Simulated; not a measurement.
# PbF2: single points about a listed cell, part 2 of 2

Aim: see how energy, forces, stress and gap of PbF2 answer to moves of single atoms, random distortions, further strains and shifts, distortions that keep the symmetry. Nothing is relaxed unless a step says so.

DFT PBEsol, scalar-relativistic, plane waves, PAW.

### Step 6. A distortion that keeps the symmetry

Against the listed cell: strain xx, yy, zz, yz, xz, xy = +2.4, +2.4, +2.4, +0.0, +0.0, +0.0 %.

Input file input.yaml:

```yaml
crystal:
  lattice:
    - [0.0, 3.040057254, 3.040057254]
    - [3.040057254, 0.0, 3.040057254]
    - [3.040057254, 3.040057254, 0.0]
  atoms:
    - { symbol: Pb, position: [0.0, 0.0, 0.0] }
    - { symbol: F, position: [0.25, 0.25, 0.25] }
    - { symbol: F, position: [0.75, 0.75, 0.75] }
basis:
  ecutwfc: 420
kpoints:
  mp_grid: { grid: [8, 8, 8] }
hamiltonian:
  xc: pbesol
scf:
  occupations: { method: gaussian, width: 0.02 }
output:
  forces: true
  stress: true
  eigenvalues: true
```

Started as:

```console
$ dft run input.yaml --threads 1 --pin off --max-ram 1331MiB --backend cpu --events-out ev --progress --plain --runs-dir out
```

Output, cut to the lines that bear on the results:

```text
Warning: RAYON_NUM_THREADS=1 ignored (pool sized by the plan → 1); use --threads N
[...]
Pseudopotentials: kind: paw
Pseudopotential: Pb, paw, valence charge 14, recommended cutoff 420 eV (normal), Pb.paw
Pseudopotential: F, paw, valence charge 7, recommended cutoff 420 eV (normal), F.paw
Functional definition: PBEsol
[...]
Crystal: 3 atoms, lattice volume = 56.192 Å³
Basis set: ecut = 420 eV, 1067 PW (Γ), exchange–correlation on 60×60×60 points (8 copies of the dense FFT grid, shifted against one another)
Bands: 18, of which v1, the nominal top of the filled ones, is band 14 counted from 1 (13 counted from 0)
Symmetry: 48 space group operations
Space group: Fm-3m (ITA 225), of the structure as read, at distance tolerance 3.8e-5 Å
k-points: 29 of 512
[...]
SCF iter   1: F=—  HF=-13357.164766 eV  |F-HF|=—  |Δ(HF+E_count)|=         —  Δρ=1.42e-2  dr2=7.82e-2  ethr=1.77e-3  ⟨swp⟩=6.0  Hψ=2565  notcnv=0
[...]
SCF iter   7: F=-13357.144305 eV  HF=-13357.144305 eV  |F-HF|=3.64e-10  |Δ(HF+E_count)|=   3.92e-8  Δρ=1.26e-6  dr2=7.10e-10  ethr=3.57e-10  ⟨swp⟩=5.0  Hψ=2279  notcnv=0
[...]
SCF converged after 7 iterations
Free energy (F): -13357.144305 eV
[...]
E sigma→0 (E₀):  -13357.144305 eV
Fermi energy:    5.928748 eV
[...]
--- Forces (eV/Å), atoms counted from 1 ---
  atom   1  Pb    -0.00000000     0.00000000    -0.00000000
  atom   2  F     -0.00000000     0.00000000    -0.00000000
  atom   3  F     -0.00000000     0.00000000    -0.00000000
[...]
--- Stress (GPa, compression-positive) ---
       -5.581722       0.000000      -0.000000
       -0.000000      -5.581722       0.000000
        0.000000      -0.000000      -5.581722
  P = ⅓ Tr σ = -5.5817 GPa (-55.817 kbar)
--- Band table (eV; the first three rows and the last of 29) ---
  k-point 0: bands = ["-16.6365", "-16.1249", "-10.5604", "-10.5604", "-10.5604", "-10.5248", "-10.5248", "-0.9170", "1.7481", "1.7481", "1.7481", "2.2285", "2.2285", "2.2285", "10.3450", "10.3450", "10.3450", "14.0905"]
[...]
```

Run time: 4.3 s. Hardware: 1 thread of an x86-64 CPU, shared host; peak memory 0.34 GiB.

### Step 7. A run with other settings

input.yaml: that of step 6 with these lines changed.

```diff
@@ -14,8 +14,9 @@
 hamiltonian:
-  xc: pbesol
+  xc: b3-lyp
 scf:
   occupations: { method: gaussian, width: 0.02 }
+  max_iter: 80
 output:
   forces: true
+  eigenvalues: true
   stress: true
-  eigenvalues: true
```

Started as:

```console
$ dft run input.yaml --threads 1 --pin off --max-ram 1331MiB --backend cpu --events-out ev --progress --plain --runs-dir out
```

Output:

```text
Error: YAML parse error: error: line 15 column 7: hamiltonian.xc: unknown variant `b3-lyp`, expected one of `lda`, `lda-pw`, `pw92`, `pbe`, `pbesol`, `rpbe`, `revpbe`, `blyp`, `pbe0`, `revpbe0`, `b3lyp`, `b3lyp5`, `hse06`, `wpbeh`, `hiss`, `lc_wpbe`, `cam_b3lyp`, `hf`, `r2scan`, `r2scanh`, `r2scan0`, `r2scan50`
  --> <input>:15:7
   |
13 |   mp_grid: { grid: [8, 8, 8] }
14 | hamiltonian:
15 |   xc: b3-lyp
   |       ^ hamiltonian.xc: unknown variant `b3-lyp`, expected one of `lda`, `lda-pw`, `pw92`, `pbe`, `pbesol`, `rpbe`, `revpbe`, `blyp`, `pbe0`, `revpbe0`, `b3lyp`, `b3lyp5`, `hse06`, `wpbeh`, `hiss`, `lc_wpbe`, `cam_b3lyp`, `hf`, `r2scan`, `r2scanh`, `r2scan0`, `r2scan50`
16 | scf:
17 |   occupations: { method: gaussian, width: 0.02 }
   |
```

Run time: 0.11 s. Hardware: 1 thread, shared host; peak memory 0.04 GiB.

### Step 8. Diagnosis

The run ended at the input check. It says: «line 15 column 7: hamiltonian.xc: unknown variant `b3-lyp`, expected one of `lda`, `lda-pw`, `pw92`, `pbe`, `pbesol`, `rpbe`, `revpbe`, `blyp`, ...»

The suspect setting: hamiltonian.xc is b3-lyp. No functional of that name is defined in this program.

Remedy: set hamiltonian.xc to pbesol. Any name on the list would pass the check; a listed functional of a like name need not be the same functional.

### Step 9. A random distortion, cell strained

What differs from the listed cell: strain xx, yy, zz, yz, xz, xy = +0.0, -1.0, -2.3, +3.0, -0.2, +0.7 %; atoms moved by 0.03 Å root mean square, at most 0.04 Å.

Input file input.yaml:

```yaml
crystal:
  lattice:
    - [0.0158886975, 3.028474839, 2.9908468395]
    - [2.9640587925, 0.110716008, 2.896019529]
    - [2.991411111, 2.960999847, 0.0833636895]
  atoms:
    - { symbol: Pb, position: [0.0102429416, 3.03046e-05, -0.0033873765] }
    - { symbol: F, position: [0.2477692476, 0.2487591966, 0.2539412765] }
    - { symbol: F, position: [0.7419878108, 0.7512104988, 0.7494461] }
basis:
  ecutwfc: 420
kpoints:
  mp_grid: { grid: [8, 8, 8] }
hamiltonian:
  xc: pbesol
scf:
  occupations: { method: gaussian, width: 0.02 }
output:
  forces: true
  stress: true
  eigenvalues: true
```

Started as:

```console
$ dft run input.yaml --threads 1 --pin off --max-ram 1331MiB --backend cpu --events-out ev --progress --plain --runs-dir out
```

Output, cut to the lines that bear on the results:

```text
Warning: RAYON_NUM_THREADS=1 ignored (pool sized by the plan → 1); use --threads N
[...]
[... 4 set-up lines as earlier in the session ...]
[...]
Crystal: 3 atoms, lattice volume = 50.611 Å³
Basis set: ecut = 420 eV, 977 PW (Γ), exchange–correlation on 60×60×60 points (8 copies of the dense FFT grid, shifted against one another)
Bands: 18, of which v1, the nominal top of the filled ones, is band 14 counted from 1 (13 counted from 0)
[... 2 set-up lines as earlier in the session ...]
k-points: 260 of 512 (time reversal used)
[...]
SCF iter   1: F=—  HF=-13357.226282 eV  |F-HF|=—  |Δ(HF+E_count)|=         —  Δρ=1.46e-2  dr2=7.30e-2  ethr=1.77e-3  ⟨swp⟩=6.0  Hψ=23127  notcnv=0
[...]
SCF iter   6: F=-13357.206359 eV  HF=-13357.206359 eV  |F-HF|=7.03e-8  |Δ(HF+E_count)|=   7.33e-7  Δρ=1.54e-5  dr2=9.69e-8  ethr=3.57e-10  ⟨swp⟩=4.0  Hψ=24685  notcnv=0
[...]
SCF converged after 6 iterations
Free energy (F): -13357.206359 eV
[...]
E sigma→0 (E₀):  -13357.206359 eV
Fermi energy:    7.489770 eV
[...]
--- Forces (eV/Å), atoms counted from 1 ---
  atom   1  Pb     0.03173311    -0.02312682    -0.05878741
  atom   2  F     -0.21098676    -0.02636681    -0.03927497
  atom   3  F      0.17922156     0.04956070     0.09813513
[...]
--- Stress (GPa, compression-positive) ---
        0.922946      -0.596766       0.000372
       -0.596766       1.455947      -2.170892
        0.000372      -2.170892       2.115615
  P = ⅓ Tr σ = 1.4982 GPa (14.982 kbar)
--- Band table (eV; the first three rows and the last of 260) ---
  k-point 0: bands = ["-15.9177", "-15.2263", "-9.1037", "-9.0941", "-9.0831", "-9.0169", "-9.0107", "0.5820", "2.5623", "2.6731", "2.7135", "3.0441", "3.0851", "3.3153", "11.5691", "12.1046", "12.4696", "15.8899"]
[...]
```

Run time: 45 s. Hardware: 1 thread of an x86-64 CPU, shared host; peak memory 0.53 GiB.

Sizes of the forces (eV/Å): Pb1 0.07, F2 0.22, F3 0.21.

### Step 10. A distortion that keeps the symmetry

Against the listed cell: strain xx, yy, zz, yz, xz, xy = +2.9, +2.9, +2.9, +0.0, +0.0, +0.0 %.

Input file input.yaml:

```yaml
crystal:
  lattice:
    - [0.0, 3.055856856, 3.055856856]
    - [3.055856856, 0.0, 3.055856856]
    - [3.055856856, 3.055856856, 0.0]
  atoms:
    - { symbol: Pb, position: [0.0, 0.0, 0.0] }
    - { symbol: F, position: [0.25, 0.25, 0.25] }
    - { symbol: F, position: [0.75, 0.75, 0.75] }
basis:
  ecutwfc: 420
kpoints:
  mp_grid: { grid: [8, 8, 8] }
hamiltonian:
  xc: pbesol
scf:
  occupations: { method: gaussian, width: 0.02 }
output:
  forces: true
  stress: true
  eigenvalues: true
```

Started as:

```console
$ dft run input.yaml --threads 1 --pin off --max-ram 1331MiB --backend cpu --events-out ev --progress --plain --runs-dir out
```

Output, cut to the lines that bear on the results:

```text
Warning: RAYON_NUM_THREADS=1 ignored (pool sized by the plan → 1); use --threads N
[...]
[... 4 set-up lines as earlier in the session ...]
[...]
Crystal: 3 atoms, lattice volume = 57.073 Å³
Basis set: ecut = 420 eV, 1139 PW (Γ), exchange–correlation on 60×60×60 points (8 copies of the dense FFT grid, shifted against one another)
Bands: 18, of which v1, the nominal top of the filled ones, is band 14 counted from 1 (13 counted from 0)
[... 1 set-up line as earlier in the session ...]
Space group: Fm-3m (ITA 225), of the structure as read, at distance tolerance 3.9e-5 Å
k-points: 29 of 512
[...]
SCF iter   1: F=—  HF=-13357.131774 eV  |F-HF|=—  |Δ(HF+E_count)|=         —  Δρ=1.40e-2  dr2=7.82e-2  ethr=1.77e-3  ⟨swp⟩=5.9  Hψ=2558  notcnv=0
[...]
SCF iter   7: F=-13357.111554 eV  HF=-13357.111554 eV  |F-HF|=3.31e-10  |Δ(HF+E_count)|=   4.26e-8  Δρ=1.34e-6  dr2=7.95e-10  ethr=3.57e-10  ⟨swp⟩=5.2  Hψ=2283  notcnv=0
[...]
SCF converged after 7 iterations
Free energy (F): -13357.111554 eV
[...]
E sigma→0 (E₀):  -13357.111554 eV
Fermi energy:    5.720246 eV
[...]
--- Forces (eV/Å), atoms counted from 1 ---
  atom   1  Pb    -0.00000000     0.00000000     0.00000000
  atom   2  F     -0.00000000    -0.00000000    -0.00000000
  atom   3  F      0.00000000     0.00000000    -0.00000000
[...]
--- Stress (GPa, compression-positive) ---
       -6.295911      -0.000000       0.000000
        0.000000      -6.295911       0.000000
        0.000000       0.000000      -6.295911
  P = ⅓ Tr σ = -6.2959 GPa (-62.959 kbar)
--- Band table (eV; the first three rows and the last of 29) ---
  k-point 0: bands = ["-16.7401", "-16.2512", "-10.7704", "-10.7704", "-10.7704", "-10.7395", "-10.7395", "-1.1315", "1.6258", "1.6258", "1.6258", "2.0990", "2.0990", "2.0990", "10.1073", "10.1073", "10.1073", "13.8356"]
[...]
```

Run time: 5.8 s. Hardware: 1 thread of an x86-64 CPU, shared host; peak memory 0.34 GiB.

### Step 11. All points side by side

This closing draws on all 2 parts.

| step | case | energy (meV/atom) | pressure (GPa) | largest force (eV/Å) | gap on the mesh (eV) |
| --- | --- | --- | --- | --- | --- |
| 2 | a distortion that keeps the symmetry | +0.0 | 0.5 | 0.00 | 4.30 |
| 3 | a distortion of lower symmetry | +193.5 | 15.9 | 2.13 | 3.82 |
| 4 | one atom moved | +21.3 | -0.8 | 0.54 | 4.08 |
| 5 | random moves and strain, cell strained | +7.3 | -1.1 | 0.21 | 4.21 |
| 6 | a distortion that keeps the symmetry | +30.8 | -5.6 | 0.00 | 4.29 |
| 9 | a random distortion, cell strained | +10.2 | 1.5 | 0.22 | 4.19 |
| 10 | a distortion that keeps the symmetry | +41.8 | -6.3 | 0.00 | 4.28 |

Energies are counted from step 2, with the smearing taken to zero. 

What this shows: Among the distorted cells of the listed formula and level the largest force, 2.13 eV/Å, acts on Pb1 in step 3. Among the distorted cells of the listed formula and level the gap runs from 3.82 eV to 4.30 eV. These runs have no spin-orbit coupling; with Pb it would split and shift bands.

The gaps are Kohn-Sham values of a semilocal functional, not quasiparticle or optical gaps. Such gaps usually fall short of the measured ones; spin-orbit coupling, left out here, narrows gaps with Pb, so the two errors partly cancel.
